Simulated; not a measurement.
**CHClGa (quartet): trial inputs and their diagnosis at a displaced geometry (v1)**

3 inputs are run for CHClGa (quartet) as typed; the log has to tell whether the result can be used and what must change.

Computed with an electronic-structure code, Gaussian basis. Level: the settings change from run to run.

31 further runs of the same task are left out: 3 for a known fault of the program, 15 that didn't finish, 13 set aside as unsound or not needed.

## Step 1: The system

The geometry is a PBE0/def2-TZVP stationary point (not a proven minimum) with its atoms shifted at random (size 0.040 Å). No spin-orbit coupling is included. The filled d shell of Ga may be among the frozen orbitals whatever the setting's name suggests; the logs give the count.

4 atoms, charge 0, spin multiplicity 4.

Atoms are counted from 1 here; the program's logs count them from 0.

Bond lengths: C1–Ga2 1.930 Å, Ga2–Cl3 2.165 Å, Ga2–H4 1.545 Å. Angles: C1–Ga2–Cl3 117.9°, C1–Ga2–H4 123.4°, Cl3–Ga2–H4 118.7°.

## Step 2: Input 1

Input file in.yaml:

```yaml
crystal:
  periodic: [false, false, false]
  atoms:
    - {symbol: C, position_ang: [-0.013171, -1.194409, 1.751956]}
    - {symbol: Ga, position_ang: [-0.014004, 0.276934, 0.503447]}
    - {symbol: Cl, position_ang: [0.033960, -0.189995, -1.610208]}
    - {symbol: H, position_ang: [-0.068817, 1.758918, 0.935199]}
basis:
  gaussian: {orbitals: cc-pVDZ}
magnetization: {spin_polarized: false, initial_magnetization: 3}
correlation: {method: ccsd(t), electrons: valence}
```

On the command line:

```sh
$ dft run in.yaml --threads 1 --pin off --events-out ev --progress --plain --max-ram 2393MiB
```

Standard output:

```text
Error: YAML parse error: error: line 11 column 23: unknown variant `ccsd(t)`, expected one of mp2, rpa, ccsd, ccsd_t, bccd, bccd_t, ccsdt, ccsdt_q, ccsdt_q_b, ccsdtq, fci, sc_nevpt2, fic_nevpt4_sd, fic_mrcisd_q, fic_mrcisd_q_relaxed
  --> <input>:11:23
   |
 9 |   gaussian: {orbitals: cc-pVDZ}
10 | magnetization: {spin_polarized: false, initial_magnetization: 3}
11 | correlation: {method: ccsd(t), electrons: valence}
   |                       ^ unknown variant `ccsd(t)`, expected one of mp2, rpa, ccsd, ccsd_t, bccd, bccd_t, ccsdt, ccsdt_q, ccsdt_q_b, ccsdtq, fci, sc_nevpt2, fic_nevpt4_sd, fic_mrcisd_q, fic_mrcisd_q_relaxed
```

Wall time 0.03 s (1 thread of Arm Neoverse V1, shared host).

Diagnosis: The run was refused. The method's name isn't one that the program knows. Fix: name one from the list in the message.

## Step 3: Input 2

Input file in.yaml:

```yaml
crystal:
  periodic: [false, false, false]
  atoms:
    - {symbol: C, position_ang: [-0.013171, -1.194409, 1.751956]}
    - {symbol: Ga, position_ang: [-0.014004, 0.276934, 0.503447]}
    - {symbol: Cl, position_ang: [0.033960, -0.189995, -1.610208]}
    - {symbol: H, position_ang: [-0.068817, 1.758918, 0.935199]}
basis:
  gaussian: {orbitals: STO-3G, point_charges: [{charge: 0.50, position_ang: [4.810, 0.365, 0.855]}]}
magnetization: {spin_polarized: false, initial_magnetization: 3}
correlation: {method: fic_mrcisd_q, electrons: outside_noble_gas}
```

Same command.

Standard output:

```text
Error: this correlation method needs an active space: name one as the reference
```

Wall time 0.03 s (1 thread of Arm Neoverse V1, shared host).

Diagnosis: The run was refused. This method needs an active space and has none. Fix: add an active_space block.

## Step 4: Input 3

Input file in.yaml:

```yaml
crystal:
  periodic: [false, false, false]
  atoms:
    - {symbol: C, position_ang: [-0.013171, -1.194409, 1.751956]}
    - {symbol: Ga, position_ang: [-0.014004, 0.276934, 0.503447]}
    - {symbol: Cl, position_ang: [0.033960, -0.189995, -1.610208]}
    - {symbol: H, position_ang: [-0.068817, 1.758918, 0.935199]}
basis:
  gaussian: {orbitals: STO-3G}
magnetization: {spin_polarized: true, initial_magnetization: 3}
correlation: {method: ccsdt_q, electrons: all, diis_vectors: 12}
```

The command is unchanged.

Standard output:

```text
Functional definition: HF
  name "HF"
  cite "Fock, Z. Phys. 61, 126 (1930) doi:10.1007/BF01340294"
  parent pbe
  exchange = exact_x
  correlation = 0
506 factors; integrals over basis functions are off by at most 3.6e-8 eV
mean field evaluation 1: about -65123.4627 eV, gradient 1.5e1 eV
mean field evaluation 2: about -65123.4886 eV, gradient 1.5e1 eV
mean field evaluation 4: about -65126.1478 eV, gradient 3.3e0 eV
mean field evaluation 8: about -65126.8641 eV, gradient 2.4e-1 eV
mean field evaluation 16: about -65125.5494 eV, gradient 6.9e0 eV
mean field evaluation 32: about -65128.8034 eV, gradient 1.2e-6 eV
mean field evaluation 64: about -65128.8033 eV, gradient 3.2e-2 eV
mean field evaluation 96: about -65128.7905 eV, gradient 5.3e-1 eV
mean field evaluation 128: about -65127.3894 eV, gradient 2.5e0 eV
mean field evaluation 160: about -65128.7839 eV, gradient 2.8e-1 eV
mean field evaluation 192: about -65127.0637 eV, gradient 7.1e-2 eV
mean field evaluation 224: about -65126.8651 eV, gradient 7.4e-4 eV
mean field evaluation 256: about -65117.5838 eV, gradient 8.4e0 eV
mean field evaluation 288: about -65126.8638 eV, gradient 1.4e-1 eV
mean field evaluation 320: about -65126.6776 eV, gradient 1.3e-2 eV
mean field evaluation 352: about -65126.6590 eV, gradient 1.4e-1 eV
mean field evaluation 384: about -65125.9656 eV, gradient 4.5e0 eV
mean field evaluation 416: about -65126.3099 eV, gradient 4.2e-2 eV
mean field evaluation 448: about -65126.1675 eV, gradient 3.9e-3 eV
mean field evaluation 480: about -65128.7417 eV, gradient 2.9e-2 eV
mean field evaluation 512: about -65127.5569 eV, gradient 3.6e-1 eV
mean field evaluation 544: about -65127.4734 eV, gradient 4.1e-1 eV
mean field evaluation 576: about -65127.5005 eV, gradient 2.3e-4 eV
mean field evaluation 608: about -65126.0023 eV, gradient 2.1e0 eV
mean field evaluation 640: about -65127.2366 eV, gradient 1.9e-1 eV
mean field evaluation 672: about -65126.3142 eV, gradient 2.7e-4 eV
mean field -65128.80336769 eV, -2393.4393778741 hartree, gradient 1.6e-6 eV, S^2 4.542782; 32 other end points of the search recorded, 0 dependent functions left out
determinant -65128.80336769 eV, -2393.4393778741 hartree, with singles and doubles -65130.81375612 eV, -2393.5132582861 hartree
determinant -65128.74511257 eV, -2393.4372370380 hartree, with singles and doubles -65130.73813944 eV, -2393.5104794244 hartree
determinant -65127.83406348 eV, -2393.4037566015 hartree, with singles and doubles -65129.40938016 eV, -2393.4616484216 hartree
determinant -65127.76021919 eV, -2393.4010428738 hartree, with singles and doubles -65130.11005408 eV, -2393.4873977134 hartree
determinant -65127.74655648 eV, -2393.4005407784 hartree, with singles and doubles -65130.09070609 eV, -2393.4866866879 hartree
determinant -65127.55782237 eV, -2393.3936049279 hartree, with singles and doubles -65129.96249522 eV, -2393.4819750252 hartree
determinant -65127.50054447 eV, -2393.3915000040 hartree, with singles and doubles -65129.91190864 eV, -2393.4801160025 hartree
determinant -65127.47477588 eV, -2393.3905530256 hartree, with singles and doubles -65129.88569102 eV, -2393.4791525228 hartree
determinant -65127.05578576 eV, -2393.3751554227 hartree, with singles and doubles -65130.76812446 eV, -2393.5115813537 hartree
determinant -65126.86513938 eV, -2393.3681492976 hartree, with singles and doubles -65129.13402056 eV, -2393.4515291428 hartree
determinant -65126.82850274 eV, -2393.3668029257 hartree, with singles and doubles -65129.23641425 eV, -2393.4552920415 hartree
determinant -65126.67763718 eV, -2393.3612587187 hartree, with singles and doubles -65128.59701028 eV, -2393.4317943793 hartree
determinant -65126.65613998 eV, -2393.3604687111 hartree, with singles and doubles -65128.59483736 eV, -2393.4317145258 hartree
determinant -65126.34886277 eV, -2393.3491764819 hartree, with singles and doubles -65128.52750955 eV, -2393.4292402746 hartree
determinant -65126.31415345 eV, -2393.3479009382 hartree, with singles and doubles -65128.49888446 eV, -2393.4281883217 hartree
determinant -65126.29235129 eV, -2393.3470997236 hartree, with singles and doubles -65128.47586792 eV, -2393.4273424795 hartree
determinant -65126.16746953 eV, -2393.3425104032 hartree, with singles and doubles -65128.34121105 eV, -2393.4223939308 hartree
determinant -65128.80336769 eV, -2393.4393778741 hartree, with singles and doubles -65130.93209639 eV, -2393.5176072109 hartree
determinant -65128.74511257 eV, -2393.4372370380 hartree, with singles and doubles -65130.84018350 eV, -2393.5142294746 hartree
determinant -65127.05578576 eV, -2393.3751554227 hartree, with singles and doubles -65130.87909417 eV, -2393.5156594151 hartree
determinant -65127.26196778 eV, -2393.3827324722 hartree, with singles and doubles -65130.73173646 eV, -2393.5102441192 hartree
determinant -65127.23967203 eV, -2393.3819131184 hartree, with singles and doubles -65130.72163534 eV, -2393.5098729099 hartree
reference -65128.80336769 eV, -2393.4393778741 hartree; 29, 26 occupied and 4, 7 virtual orbitals, 506 factors
second order -1.18839871 eV of doubles, -0.00000000 eV of singles
```

Run time: 2.4 min. Hardware: 1 thread of Arm Neoverse V1, shared host.

Diagnosis: The run was cut at its time limit. The job is too large for the time given. 

## Step 5: Summary

```
input                   level                  ended                                               cause     time
    1       'ccsd(t)'/cc-pVDZ                refused  the method's name isn't one that the program knows   0.03 s
    2   'fic_mrcisd_q'/STO-3G                refused      this method needs an active space and has none   0.03 s
    3  CCSDT(Q) on UHF/STO-3G  cut at its time limit             the job is too large for the time given  2.4 min
```

2 refused, 1 cut at its time limit.
